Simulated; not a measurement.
**Au, Au63 defect cell, Au65 defect cell: relaxing cell and atoms, single point and relaxing the atoms**

The task, for Au, Au63 defect cell, Au65 defect cell: 5 runs in a chain (relaxing cell and atoms, single point and relaxing the atoms).

Computed with an electronic-structure code (DFT LDA, scalar-relativistic, plane waves, PAW, unless a step's input says otherwise).

**The experiment to reproduce.**

“Mechanisms for carbon adsorption on Au(110)-(2*1): A work function analysis”, 2018, arxiv:1805.06931 quotes, for a bulk crystal of Au at 298 K: lattice constant a 4.078 Å.

The results are compared with them further down.

## Step 1: The system as given

Symmetry: Fm-3m, No. 225, cubic system. Conventional cell: a = 4.050 Å, b = 4.050 Å, c = 4.050 Å, α = 90.00°, β = 90.00°, γ = 90.00°. Au (site symmetry m-3m) has 12 Au at 2.86 Å as nearest neighbours.

As a file:

```xyz
1
Lattice="0.0000 2.0250 2.0250 2.0250 0.0000 2.0250 2.0250 2.0250 0.0000" Properties=species:S:1:pos:R:3 pbc="T T T"
Au    0.0000    0.0000    0.0000
```

## Step 2: Relaxing cell and atoms: Au, no spin

The input, input.yaml:

```yaml
crystal:
  lattice:
    - [0.0, 2.025, 2.025]
    - [2.025, 0.0, 2.025]
    - [2.025, 2.025, 0.0]
  atoms:
    - { symbol: Au, position: [0.0, 0.0, 0.0] }
scf:
  occupations: { method: methfessel_paxton, width: 0.1 }
output:
  forces: true
  stress: true
  eigenvalues: true
hamiltonian:
  xc: lda
kpoints:
  mp_grid: { grid: [20, 20, 20] }
relax:
  f_tol: 0.005
  adjacent_minimum: "off"
  cell: { stress_tol: 0.02 }
```

The run is started by

```console
> dft run input.yaml --threads 8 --pin off --max-ram 24576MiB --backend cpu --events-out ev --progress --plain --runs-dir out
```

The log of the run:

```text
Warning: RAYON_NUM_THREADS=8 ignored (pool sized by the plan → 8); use --threads N
Engine: dft, x86_64-unknown-linux-gnu
Pseudopotentials: kind: paw
Pseudopotential: Au, paw, valence charge 19, recommended cutoff 420 eV (normal), Au.paw
Functional definition: SPW92
  exchange = slater_x
  correlation = pw_c
Crystal: 1 atoms, lattice volume = 16.608 Å³
Basis set: ecut = 420 eV, 331 PW (Γ)
Bands: 14, of which v1, the nominal top of the filled ones, is band 10 counted from 1 (9 counted from 0)
Symmetry: 48 space group operations
Space group: Fm-3m (ITA 225), of the structure as read, at distance tolerance 2.6e-5 Å
k-points: 256 of 8000
Non-local potential: Au, projectors of the file, l = 0: 3, l = 1: 2, l = 2: 2, l = 3: 1
PAW form: soft (Blöchl's): semilocal exchange-correlation on the pseudo side does not see the compensation charge
PAW frozen core: Au, regenerated for the run's functional, and the local potential with it (the file was generated under x = pbe(κ = 0.804, μ = 0.2195149727645171), c = pbe(β = 0.06672455060314922))
PAW one-centre angular grid: Au, 590 points (default); XC on 64 Gauss nodes
Initial density: superposition of atomic densities (neutral atoms: chi_scale 0, normalization atom), corrected by the library's trained network
Initial wavefunctions: pseudopotential atomic-orbital guess
Functional: x = slater, c = lda
SCF iter   1: F=—  HF=-12864.956276 eV  |F-HF|=—  |Δ(HF+E_count)|=         —  Δρ=7.91e-3  dr2=6.27e-3  ethr=1.77e-3  ⟨swp⟩=4.7  Hψ=18105  notcnv=0
preconditioner: auto → none  [insulator: Δε(μ)=0.084 eV  Ē_g=16.225 eV  σ=0.100 eV  W_gap=0.61  n_scr=8 (ndim 8)  ℏωp=30.2 eV  f_vac=0.000  D(μ)=0.29/eV (n_scr^D=0)  ε∞_Penn≈4.5]
SCF iter   2: F=—  HF=-12864.954532 eV  |F-HF|=—  |Δ(HF+E_count)|=   1.74e-3  S|Δr|=    0.00e0  Δρ=3.04e-3  dr2=4.72e-4  ethr=3.30e-5  ⟨swp⟩=2.3  Hψ=6599  notcnv=0
SCF iter   3: F=—  HF=-12864.954379 eV  |F-HF|=—  |Δ(HF+E_count)|=   1.53e-4  S|Δr|=    0.00e0  Δρ=1.49e-3  dr2=7.54e-5  ethr=2.49e-6  ⟨swp⟩=2.7  Hψ=5648  notcnv=0
SCF iter   4: F=—  HF=-12864.954357 eV  |F-HF|=—  |Δ(HF+E_count)|=   2.17e-5  S|Δr|=    0.00e0  Δρ=3.12e-4  dr2=3.15e-6  ethr=3.97e-7  ⟨swp⟩=1.3  Hψ=3562  notcnv=0
SCF iter   5: F=-12864.954357 eV  HF=-12864.954357 eV  |F-HF|=5.96e-9  |Δ(HF+E_count)|=   4.74e-7  S|Δr|=    0.00e0  Δρ=2.68e-5  dr2=2.66e-8  ethr=5.26e-10  ⟨swp⟩=4.3  Hψ=13967  notcnv=0
SCF 1 converged in 5 iterations: F = -12864.954357 eV  dr2 = 2.66e-8
relax step   1: F+E_penalty+E_count = -12864.95435700 eV  Δ(F+E_penalty+E_count) = +0.000e0 eV  max|allowed force component| = 0.000e0 eV/Å  Δτ_max = 0.0000 Å  P = -0.237 GPa  Ω = 16.608 Å³  (5 SCF iters, dr2 threshold 1.00e-7 eV, accepted)
Crystal: 1 atoms, lattice volume = 16.549 Å³
Initial density: handed on by an earlier stage of this run
Initial wavefunctions: those handed on with the density
iter 1 solved again at ethr=3.13e-8 eV; its pass at ethr=3.10e-3 eV (dr2=5.95e-6 eV) is discarded
SCF iter   1: F=—  HF=-12864.954338 eV  |F-HF|=—  |Δ(HF+E_count)|=         —  Δρ=2.51e-4  dr2=9.26e-6  ethr=3.13e-8  ⟨swp⟩=2.0  Hψ=23292  notcnv=0
preconditioner: auto → none  [insulator: Δε(μ)=0.081 eV  Ē_g=16.301 eV  σ=0.100 eV  W_gap=0.59  n_scr=8 (ndim 8)  ℏωp=30.3 eV  f_vac=0.000  D(μ)=0.27/eV (n_scr^D=0)  ε∞_Penn≈4.4]
SCF iter   2: F=—  HF=-12864.954336 eV  |F-HF|=—  |Δ(HF+E_count)|=   2.82e-6  S|Δr|=    0.00e0  Δρ=1.12e-4  dr2=7.97e-7  ethr=3.13e-8  ⟨swp⟩=2.0  Hψ=4961  notcnv=0
SCF iter   3: F=—  HF=-12864.954335 eV  |F-HF|=—  |Δ(HF+E_count)|=   2.92e-7  S|Δr|=    0.00e0  Δρ=4.22e-5  dr2=1.35e-7  ethr=5.26e-10  ⟨swp⟩=5.0  Hψ=15897  notcnv=0
SCF iter   4: F=-12864.954335 eV  HF=-12864.954335 eV  |F-HF|=1.01e-8  |Δ(HF+E_count)|=   3.48e-8  S|Δr|=    0.00e0  Δρ=1.84e-5  dr2=2.38e-8  ethr=5.26e-10  ⟨swp⟩=3.1  Hψ=9526  notcnv=0
SCF 2 converged in 4 iterations: F = -12864.954335 eV  dr2 = 2.38e-8
relax step   2: F+E_penalty+E_count = -12864.95433534 eV  Δ(F+E_penalty+E_count) = +2.166e-5 eV  max|allowed force component| = 0.000e0 eV/Å  Δτ_max = 0.0000 Å  P = +0.446 GPa  Ω = 16.549 Å³  energy of the carried Pulay correction = +1.587e-5 eV  (4 SCF iters, dr2 threshold 1.00e-7 eV, rejected (line search))
Crystal: 1 atoms, lattice volume = 16.587 Å³
iter 1 solved again at ethr=9.91e-9 eV; its pass at ethr=3.10e-3 eV (dr2=1.88e-6 eV) is discarded
SCF iter   1: F=—  HF=-12864.954379 eV  |F-HF|=—  |Δ(HF+E_count)|=         —  Δρ=1.43e-4  dr2=3.28e-6  ethr=9.91e-9  ⟨swp⟩=2.1  Hψ=23335  notcnv=0
preconditioner: auto → none  [insulator: Δε(μ)=0.078 eV  Ē_g=16.279 eV  σ=0.100 eV  W_gap=0.57  n_scr=8 (ndim 8)  ℏωp=30.2 eV  f_vac=0.000  D(μ)=0.27/eV (n_scr^D=0)  ε∞_Penn≈4.5]
SCF iter   2: F=—  HF=-12864.954378 eV  |F-HF|=—  |Δ(HF+E_count)|=   9.79e-7  S|Δr|=    0.00e0  Δρ=6.37e-5  dr2=2.73e-7  ethr=9.91e-9  ⟨swp⟩=2.0  Hψ=4985  notcnv=0
SCF iter   3: F=—  HF=-12864.954378 eV  |F-HF|=—  |Δ(HF+E_count)|=   9.47e-8  S|Δr|=    0.00e0  Δρ=2.46e-5  dr2=4.42e-8  ethr=1.44e-9  ⟨swp⟩=2.8  Hψ=5989  notcnv=0
SCF iter   4: F=—  HF=-12864.954378 eV  |F-HF|=—  |Δ(HF+E_count)|=   1.22e-8  S|Δr|=    0.00e0  Δρ=6.61e-6  dr2=2.84e-9  ethr=2.33e-10  ⟨swp⟩=1.0  Hψ=3584  notcnv=0
SCF iter   5: F=—  HF=-12864.954378 eV  |F-HF|=—  |Δ(HF+E_count)|=  5.98e-10  S|Δr|=    0.00e0  Δρ=8.47e-7  dr2=4.24e-11  ethr=1.49e-11  ⟨swp⟩=2.0  Hψ=3840  notcnv=0
SCF iter   6: F=-12864.954378 eV  HF=-12864.954378 eV  |F-HF|=1.82e-12  |Δ(HF+E_count)|=  7.28e-12  S|Δr|=    0.00e0  Δρ=6.78e-8  dr2=2.77e-13  ethr=1.00e-12  ⟨swp⟩=4.0  Hψ=14069  notcnv=0
SCF 3 converged in 6 iterations: F = -12864.954378 eV  dr2 = 2.77e-13
relax step   3: F+E_penalty+E_count = -12864.95437765 eV  Δ(F+E_penalty+E_count) = -2.065e-5 eV  max|allowed force component| = 0.000e0 eV/Å  Δτ_max = 0.0000 Å  P = -0.001 GPa  Ω = 16.587 Å³  energy of the carried Pulay correction = +5.517e-6 eV  (6 SCF iters, accepted)
Initial wavefunctions: pseudopotential atomic-orbital guess (no wavefunctions were taken with the density)
iter 1 solved again at ethr=2.86e-9 eV; its pass at ethr=3.10e-3 eV (dr2=5.44e-7 eV) is discarded
SCF iter   1: F=—  HF=-12864.954372 eV  |F-HF|=—  |Δ(HF+E_count)|=         —  Δρ=2.52e-6  dr2=1.54e-10  ethr=2.86e-9  ⟨swp⟩=3.7  Hψ=29361  notcnv=0
preconditioner: auto → none  [insulator: Δε(μ)=0.078 eV  Ē_g=16.278 eV  σ=0.100 eV  W_gap=0.58  n_scr=8 (ndim 8)  ℏωp=30.2 eV  f_vac=0.000  D(μ)=0.27/eV (n_scr^D=0)  ε∞_Penn≈4.5]
SCF iter   2: F=—  HF=-12864.954372 eV  |F-HF|=—  |Δ(HF+E_count)|=   2.48e-8  S|Δr|=    0.00e0  Δρ=1.19e-6  dr2=3.11e-11  ethr=1.00e-12  ⟨swp⟩=2.1  Hψ=6002  notcnv=0
SCF iter   3: F=—  HF=-12864.954372 eV  |F-HF|=—  |Δ(HF+E_count)|=  1.09e-11  S|Δr|=    0.00e0  Δρ=3.36e-7  dr2=8.02e-12  ethr=1.00e-12  ⟨swp⟩=1.0  Hψ=3584  notcnv=0
SCF iter   4: F=-12864.954372 eV  HF=-12864.954372 eV  |F-HF|=5.46e-12  |Δ(HF+E_count)|=  1.82e-12  S|Δr|=    0.00e0  Δρ=5.52e-8  dr2=1.13e-13  ethr=1.00e-12  ⟨swp⟩=3.9  Hψ=13921  notcnv=0
SCF 4 converged in 4 iterations: F = -12864.954372 eV  dr2 = 1.13e-13
relax step   4: F+E_penalty+E_count = -12864.95437184 eV  Δ(F+E_penalty+E_count) = +5.817e-6 eV  max|allowed force component| = 0.000e0 eV/Å  Δτ_max = 0.0000 Å  P = -0.001 GPa  Ω = 16.587 Å³  stress off target by 9.46e-4 GPa  SCF on the basis re-selected at this cell (its energy is not comparable with the rows above)  (4 SCF iters)
basis re-selected at this cell: Δ(F+E_penalty+E_count) = +5.817e-6 eV, ΔP = +0.000 GPa vs the last step (what re-selecting the basis moved, of the pressure what is left beyond the Pulay correction that the steps carried, after the strain that the cell walked since its last selection, with what the two solves' SCF thresholds leave and, on support functions, any second-order correction that the steps lacked; it is no measure of the basis error at this ecutwfc). This SCF's stress stands 9.46e-4 GPa from its target on what of the cell is left free (relax.cell.stress_tol is 2.00e-2 GPa) and its largest allowed force component is 0.00e0 eV/Å (relax.f_tol is 5.00e-3 eV/Å): within both
SCF converged after 4 iterations
Stability not checked: this state was not tested for a lower state beside it, because cold or Methfessel-Paxton smearing, or corrected tetrahedra, fill the levels in a way that the test cannot read (fill_not_monotonic; see scf.lower_state_search)
Free energy (F): -12864.954372 eV
Harris-Foulkes:  -12864.954372 eV  (|F-HF|=5.46e-12)
Internal energy: -12864.954402 eV  (E = F + TS)
E sigma→0 (E₀):  -12864.954379 eV
Entropy (-TS):   0.000030 eV (0.030 meV/atom)
Fermi energy:    20.985855 eV
--- Per-component energies (eV) ---
  E_band       = -202.137266
  E_kinetic    = 605.591165
  E_local      = -1670.096892  (includes V_loc(G=0)·N_el)
  E_nonlocal   = 81.337451
  E_hartree    = 711.747875
  E_xc         = -227.036921
  E_vxc        = -275.439732  (∫ρ·V_xc dr)
  E_paw        = -9423.429716  (= ΣΔE_a)
  E_vpaw       = -367.026361  (= ΣTr[D̂ρ^β])
  E_aug_tail   = 0.001364  (compensation charges beyond the density's cutoff)
  E_ewald      = -2943.591446
  E_core_change = 0.522718  (= ΣΔE_core)
  E_smearing   = 0.000030  (= −TS)
  E_closure    = 0.000000  (closes the sum)
  Σ components = -12864.954372   (vs F -12864.954372, Δ=0.00e0)
--- Forces (eV/Å), atoms counted from 1 ---
  atom   1  Au     0.00000000     0.00000000    -0.00000000
  max |Σ_I F_I| component: 1.27e-31 eV/Å
--- Stress (GPa, compression-positive) ---
       -0.000946       0.000000      -0.000000
       -0.000000      -0.000946       0.000000
       -0.000000       0.000000      -0.000946
  P = ⅓ Tr σ = -0.0009 GPa (-0.009 kbar)
--- Band table (eV; the first three rows and the last of 256) ---
  k-point 0: bands = ["-84.6702", "-35.8822", "-35.8822", "-35.8822", "10.7740", "16.1803", "16.1803", "16.1803", "17.7963", "17.7963", "35.4514", "39.5403", "39.5403", "39.5403"]
  k-point 1: bands = ["-84.6699", "-35.8883", "-35.8831", "-35.8831", "10.8641", "16.1492", "16.2125", "16.2125", "17.7811", "17.7811", "35.5637", "38.9659", "39.6520", "39.6520"]
  k-point 2: bands = ["-84.6689", "-35.9059", "-35.8858", "-35.8858", "11.1286", "16.0674", "16.2990", "16.2990", "17.7468", "17.7468", "35.8518", "37.6998", "39.9737", "39.9737"]
  k-point 255: bands = ["-84.6522", "-36.0460", "-36.0460", "-35.9777", "14.8359", "15.6776", "15.6776", "17.6168", "19.4074", "25.7733", "27.3662", "27.3662", "30.6269", "43.7306"]
--- Relaxed structure (3 steps of the walk, 2 accepted, 1 SCFs on fresh bases) ---
  F+E_penalty+E_count = -12864.95437184 eV   max|allowed force component| = 0.000e0 eV/Å   (the final SCF, on the basis selected at the relaxed cell)
  cell:  # Å, volume = 16.5872 Å³
    - [9.951898501749258e-37, 2.0241735868489066, 2.0241735868489066]
    - [2.0241735868489066, -7.543539064325892e-35, 2.0241735868489066]
    - [2.0241735868489066, 2.0241735868489066, 0.0]
  atoms:
    - { symbol: Au, position: [0.0, 0.0, 0.0] }
```

Run time: 1.8 s. Hardware: 8 threads of Intel Xeon Platinum 8488C (Sapphire Rapids), shared host; peak memory 0.41 GiB.

The steps of the relaxation:

| step | E - E(step 1) (eV/cell) | largest force component (eV/Å) | pressure (GPa) | volume (Å³) |
| --- | --- | --- | --- | --- |
| 1 | 0.0000 | 0.0000 | -0.24 | 16.61 |
| 2 | 0.0000 | 0.0000 | 0.45 | 16.55 |
| 3 | 0.0000 | 0.0000 | 0.00 | 16.59 |
| 4 | 0.0000 | 0.0000 | 0.00 | 16.59 |

Step 1 is the start. Step 4 repeats the geometry before it on a plane-wave basis chosen anew for that cell, so its energy need not be comparable with the rows above. Step 2 was tried and not accepted.

Lengths and angles in the start's conventional setting:

|  | before | after | change |
| --- | --- | --- | --- |
| a (Å) | 4.050 | 4.048 | 0.0 % |
| b (Å) | 4.050 | 4.048 | 0.0 % |
| c (Å) | 4.050 | 4.048 | 0.0 % |
| volume (Å³/atom) | 16.61 | 16.59 | -0.1 % |
| shortest distance (Å) | 2.864 | 2.863 | 0.0 % |
| space group (0.01 Å) | Fm-3m | Fm-3m | same |

Forces and stress were held to the start's 48 operations: a distortion of lower symmetry was not tested.

## Step 3: Single point

It takes the final geometry of step 2: a supercell is built.

The input, input.yaml:

```yaml
crystal:
  lattice:
    - [0.0, 8.0966943474, 8.0966943474]
    - [8.0966943474, 0.0, 8.0966943474]
    - [8.0966943474, 8.0966943474, 0.0]
  atoms:
    - { symbol: Au, position: [0.0, 0.0, 0.0] }
    - { symbol: Au, position: [0.0, 0.0, 0.25] }
    - { symbol: Au, position: [0.0, 0.0, 0.5] }
    - { symbol: Au, position: [0.0, 0.0, 0.75] }
    - { symbol: Au, position: [0.0, 0.25, 0.0] }
    - { symbol: Au, position: [0.0, 0.25, 0.25] }
    - { symbol: Au, position: [0.0, 0.25, 0.5] }
    - { symbol: Au, position: [0.0, 0.25, 0.75] }
    - { symbol: Au, position: [0.0, 0.5, 0.0] }
    - { symbol: Au, position: [0.0, 0.5, 0.25] }
    - { symbol: Au, position: [0.0, 0.5, 0.5] }
    - { symbol: Au, position: [0.0, 0.5, 0.75] }
    - { symbol: Au, position: [0.0, 0.75, 0.0] }
    - { symbol: Au, position: [0.0, 0.75, 0.25] }
    - { symbol: Au, position: [0.0, 0.75, 0.5] }
    - { symbol: Au, position: [0.0, 0.75, 0.75] }
    - { symbol: Au, position: [0.25, 0.0, 0.0] }
    - { symbol: Au, position: [0.25, 0.0, 0.25] }
    - { symbol: Au, position: [0.25, 0.0, 0.5] }
    - { symbol: Au, position: [0.25, 0.0, 0.75] }
    - { symbol: Au, position: [0.25, 0.25, 0.0] }
    - { symbol: Au, position: [0.25, 0.25, 0.25] }
    - { symbol: Au, position: [0.25, 0.25, 0.5] }
    - { symbol: Au, position: [0.25, 0.25, 0.75] }
    - { symbol: Au, position: [0.25, 0.5, 0.0] }
    - { symbol: Au, position: [0.25, 0.5, 0.25] }
    - { symbol: Au, position: [0.25, 0.5, 0.5] }
    - { symbol: Au, position: [0.25, 0.5, 0.75] }
    - { symbol: Au, position: [0.25, 0.75, 0.0] }
    - { symbol: Au, position: [0.25, 0.75, 0.25] }
    - { symbol: Au, position: [0.25, 0.75, 0.5] }
    - { symbol: Au, position: [0.25, 0.75, 0.75] }
    - { symbol: Au, position: [0.5, 0.0, 0.0] }
    - { symbol: Au, position: [0.5, 0.0, 0.25] }
    - { symbol: Au, position: [0.5, 0.0, 0.5] }
    - { symbol: Au, position: [0.5, 0.0, 0.75] }
    - { symbol: Au, position: [0.5, 0.25, 0.0] }
    - { symbol: Au, position: [0.5, 0.25, 0.25] }
    - { symbol: Au, position: [0.5, 0.25, 0.5] }
    - { symbol: Au, position: [0.5, 0.25, 0.75] }
    - { symbol: Au, position: [0.5, 0.5, 0.0] }
    - { symbol: Au, position: [0.5, 0.5, 0.25] }
    - { symbol: Au, position: [0.5, 0.5, 0.5] }
    - { symbol: Au, position: [0.5, 0.5, 0.75] }
    - { symbol: Au, position: [0.5, 0.75, 0.0] }
    - { symbol: Au, position: [0.5, 0.75, 0.25] }
    - { symbol: Au, position: [0.5, 0.75, 0.5] }
    - { symbol: Au, position: [0.5, 0.75, 0.75] }
    - { symbol: Au, position: [0.75, 0.0, 0.0] }
    - { symbol: Au, position: [0.75, 0.0, 0.25] }
    - { symbol: Au, position: [0.75, 0.0, 0.5] }
    - { symbol: Au, position: [0.75, 0.0, 0.75] }
    - { symbol: Au, position: [0.75, 0.25, 0.0] }
    - { symbol: Au, position: [0.75, 0.25, 0.25] }
    - { symbol: Au, position: [0.75, 0.25, 0.5] }
    - { symbol: Au, position: [0.75, 0.25, 0.75] }
    - { symbol: Au, position: [0.75, 0.5, 0.0] }
    - { symbol: Au, position: [0.75, 0.5, 0.25] }
    - { symbol: Au, position: [0.75, 0.5, 0.5] }
    - { symbol: Au, position: [0.75, 0.5, 0.75] }
    - { symbol: Au, position: [0.75, 0.75, 0.0] }
    - { symbol: Au, position: [0.75, 0.75, 0.25] }
    - { symbol: Au, position: [0.75, 0.75, 0.5] }
    - { symbol: Au, position: [0.75, 0.75, 0.75] }
scf:
  occupations: { method: methfessel_paxton, width: 0.1 }
output:
  forces: true
  stress: true
  eigenvalues: true
hamiltonian:
  xc: lda
kpoints:
  mp_grid: { grid: [4, 4, 4] }
```

The run is started by

```console
> dft run input.yaml --threads 8 --pin off --max-ram 24576MiB --backend cpu --events-out ev --progress --plain --runs-dir out
```

The log of the run (excerpt; [...] marks lines left out):

```text
Warning: RAYON_NUM_THREADS=8 ignored (pool sized by the plan → 8); use --threads N
[...]
Pseudopotentials: kind: paw
Pseudopotential: Au, paw, valence charge 19, recommended cutoff 420 eV (normal), Au.paw
Functional definition: SPW92
[...]
Crystal: 64 atoms, lattice volume = 1061.581 Å³
Basis set: ecut = 420 eV, 20827 PW (Γ)
Bands: 730, of which v1, the nominal top of the filled ones, is band 608 counted from 1 (607 counted from 0)
Symmetry: 3072 space group operations
Space group: Fm-3m (ITA 225), of the structure as read, at distance tolerance 1.0e-4 Å
k-points: 8 of 64
[...]
SCF iter   1: F=—  HF=-823357.149838 eV  |F-HF|=—  |Δ(HF+E_count)|=         —  Δρ=7.90e-3  dr2=4.06e-1  ethr=1.77e-3  ⟨swp⟩=5.1  Hψ=19163  notcnv=0  defer=261
[...]
Free energy (F): -823357.036715 eV
[...]
E sigma→0 (E₀):  -823357.034153 eV
Entropy (-TS):   -0.010251 eV (-0.160 meV/atom)
Fermi energy:    20.994337 eV
[...]
--- Forces (eV/Å), atoms counted from 1 ---
  atom   1  Au     0.00000000     0.00000000     0.00000000
  atom   2  Au    -0.00000000     0.00000000    -0.00000000
  atom   3  Au     0.00000000     0.00000000    -0.00000000
  atom   4  Au     0.00000000    -0.00000000    -0.00000000
  atom   5  Au    -0.00000000     0.00000000     0.00000000
  atom   6  Au     0.00000000     0.00000000     0.00000000
  atom   7  Au     0.00000000    -0.00000000     0.00000000
  atom   8  Au     0.00000000    -0.00000000     0.00000000
[...]
--- Stress (GPa, compression-positive) ---
       -0.015094      -0.000000      -0.000000
        0.000000      -0.015094       0.000000
        0.000000      -0.000000      -0.015094
  P = ⅓ Tr σ = -0.0151 GPa (-0.151 kbar)
--- Band table (eV; the first three rows and the last of 8) ---
[...]
```

Wall time 39 s (8 threads of Intel Xeon Platinum 8488C (Sapphire Rapids), shared host); peak memory 16 GiB.

## Step 4: Relaxing the atoms: Au63 defect cell

It takes the final geometry of step 3: 1 atom is removed.

Edit input.yaml of step 3 so:

```diff
@@ -6,3 +6,2 @@
   atoms:
-    - { symbol: Au, position: [0.0, 0.0, 0.0] }
     - { symbol: Au, position: [0.0, 0.0, 0.25] }
@@ -74,3 +73,3 @@
   forces: true
-  stress: true
+  stress: false
   eigenvalues: true
@@ -80 +79,4 @@
   mp_grid: { grid: [4, 4, 4] }
+relax:
+  f_tol: 0.02
+  adjacent_minimum: "off"
```

The run is started by

```console
> dft run input.yaml --threads 8 --pin off --max-ram 24576MiB --backend cpu --events-out ev --progress --plain --runs-dir out
```

The log of the run (excerpt; [...] marks lines left out):

```text
Warning: RAYON_NUM_THREADS=8 ignored (pool sized by the plan → 8); use --threads N
[...]
Pseudopotentials: kind: paw
Pseudopotential: Au, paw, valence charge 19, recommended cutoff 420 eV (normal), Au.paw
Functional definition: SPW92
[...]
Crystal: 63 atoms, lattice volume = 1061.581 Å³
Basis set: ecut = 420 eV, 20827 PW (Γ)
Bands: 719, of which v1, the nominal top of the filled ones, is band 599 counted from 1 (598 counted from 0)
Symmetry: 48 space group operations
Space group: Fm-3m (ITA 225), of the structure as read, at distance tolerance 1.0e-4 Å
k-points: 8 of 64
[...]
SCF iter   1: F=—  HF=-810491.381758 eV  |F-HF|=—  |Δ(HF+E_count)|=         —  Δρ=8.10e-3  dr2=4.63e-1  ethr=1.77e-3  ⟨swp⟩=5.1  Hψ=18070  notcnv=0  defer=355
[...]
    - { symbol: Au, position: [0.7549726046870269, 0.24502739531297307, -5.551115123125783e-17] }
    - { symbol: Au, position: [0.7507622154809961, 0.24923778451900386, 0.24923778451900386] }
    - { symbol: Au, position: [0.750176691711157, 0.24982330828884286, 0.49999999999999994] }
    - { symbol: Au, position: [0.750762215480996, 0.2492377845190039, 0.7507622154809959] }
    - { symbol: Au, position: [0.7505685673988229, 0.4989284120428674, -6.554684051340853e-5] }
    - { symbol: Au, position: [0.750176691711157, 0.49999999999999994, 0.2498233082888428] }
    - { symbol: Au, position: [0.750176691711157, 0.49999999999999994, 0.5] }
    - { symbol: Au, position: [0.7505685673988229, 0.4989284120428674, 0.7505685673988228] }
    - { symbol: Au, position: [0.7505685673988229, 0.7505685673988229, -6.554684051340853e-5] }
    - { symbol: Au, position: [0.750762215480996, 0.750762215480996, 0.2492377845190039] }
    - { symbol: Au, position: [0.7505685673988229, 0.7505685673988229, 0.4989284120428674] }
    - { symbol: Au, position: [0.7499999999999999, 0.7499999999999999, 0.7499999999999999] }
```

Run time: 4.4 min. Hardware: 8 threads of Intel Xeon Platinum 8488C (Sapphire Rapids), shared host; peak memory 15 GiB.

Relaxation path:

| step | energy from step 1 (eV/cell) | largest force component (eV/Å) |
| --- | --- | --- |
| 1 | 0.0000 | 0.2818 |
| 2 | 0.0051 | 0.3079 |
| 3 | -0.1466 | 0.0212 |
| 4 | -0.1476 | 0.0049 |

Step 1 is the start. Step 2 was tried and not accepted.

(Part 1 of 2 ends here.)
